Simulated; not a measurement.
**Ga2Te2O: what a guessed cell relaxes into**

The task: take a trial cell of Ga2Te2O to zero force and stress.

Method: DFT PBE, scalar-relativistic, plane waves, PAW.

### 1 The structure to begin with

It takes space group P-6m2 (No. 187, hexagonal). Conventional cell: a = 3.986 Å, b = 3.986 Å, c = 8.566 Å, α = 90.00°, β = 90.00°, γ = 120.00°. Ga (site symmetry -6m2) is surrounded by 3 Ga at 2.30 Å and 6 Te at 2.91 Å. Te (site symmetry 3m) has 6 Ga at 2.91 Å as nearest neighbours. O (site symmetry -6m2) is surrounded by 6 Te at 3.40 Å.

Coordinates:

```xyz
5
Lattice="3.9859 0.0000 0.0000 -1.9930 3.4519 0.0000 0.0000 0.0000 8.5660" Properties=species:S:1:pos:R:3 pbc="T T T"
Ga    0.0000    2.3013    0.0000
Ga    1.9930    1.1506    0.0000
Te    0.0000    0.0000    1.7791
Te    0.0000    0.0000    6.7869
O     1.9930    1.1506    4.2830
```

Recipe of the guess: species swapped into a database cell of La2Ni2I (P-6m2, No. 187), with Te on the La sites, Ga on the Ni sites and O on the I sites. The dimensions are guesses.

### 2 Probe: one point on a coarse mesh

input.yaml reads:

```yaml
crystal:
  lattice:
    - [3.98590618, 0.0, 0.0]
    - [-1.99295309, 3.45189601, 0.0]
    - [0.0, 0.0, 8.56596374]
  atoms:
    - { symbol: Ga, position: [0.33333333, 0.66666667, 0.0] }
    - { symbol: Ga, position: [0.66666667, 0.33333333, 0.0] }
    - { symbol: Te, position: [0.0, 0.0, 0.20769344] }
    - { symbol: Te, position: [0.0, 0.0, 0.79230656] }
    - { symbol: O, position: [0.66666667, 0.33333333, 0.5] }
basis:
  ecutwfc: 420
kpoints:
  mp_grid: { grid: [6, 6, 2] }
hamiltonian:
  xc: pbe
scf:
  occupations: { method: gaussian, width: 0.1 }
  lower_state_search: "off"
output:
  forces: true
  stress: true
  eigenvalues: true
```

Launch:

```console
$ dft run input.yaml --threads 1 --pin off --max-ram 2560MiB --backend cpu --events-out ev --progress --plain --runs-dir out
```

Log (excerpt; [...] marks lines left out):

```text
Warning: RAYON_NUM_THREADS=1 ignored (pool sized by the plan → 1); use --threads N
[...]
Pseudopotentials: kind: paw
Pseudopotential: Ga, paw, valence charge 13, recommended cutoff 420 eV (normal), Ga.paw
Pseudopotential: Te, paw, valence charge 16, recommended cutoff 420 eV (normal), Te.paw
Pseudopotential: O, paw, valence charge 6, recommended cutoff 420 eV (normal), O.paw
Functional definition: PBE
[...]
Crystal: 5 atoms, lattice volume = 117.859 Å³
Basis set: ecut = 420 eV, 2333 PW (Γ), exchange–correlation on 54×54×120 points (8 copies of the dense FFT grid, shifted against one another)
Bands: 39, of which v1, the nominal top of the filled ones, is band 32 counted from 1 (31 counted from 0)
Symmetry: 12 space group operations
[...]
SCF converged after 9 iterations
Free energy (F): -22085.760056 eV
[...]
E sigma→0 (E₀):  -22085.732470 eV
Entropy (-TS):   -0.055173 eV (-11.035 meV/atom)
Fermi energy:    7.509880 eV
[...]
--- Forces (eV/Å), atoms counted from 1 ---
  atom   1  Ga     0.00000000    -0.00000000     0.00000000
  atom   2  Ga    -0.00000000     0.00000000     0.00000000
  atom   3  Te    -0.00000000     0.00000000     3.20197735
  atom   4  Te    -0.00000000     0.00000000    -3.20197735
  atom   5  O     -0.00000000     0.00000000     0.00000000
[...]
--- Stress (GPa, compression-positive) ---
       15.138577       0.000000       0.000000
        0.000000      15.138577       0.000000
        0.000000       0.000000       0.581562
  P = ⅓ Tr σ = 10.2862 GPa (102.862 kbar)
--- Band table (eV; the first three rows and the last of 14) ---
[...]
```

Run time: 6.3 s. Hardware: 1 thread of Arm Neoverse V1, shared host; peak memory 0.35 GiB.

The probe gives pressure 10.3 GPa, largest force 3.20 eV/Å, gap on this mesh none (metal). A cheap, loose relaxation comes first.

(Part 1 of 3 ends here.)
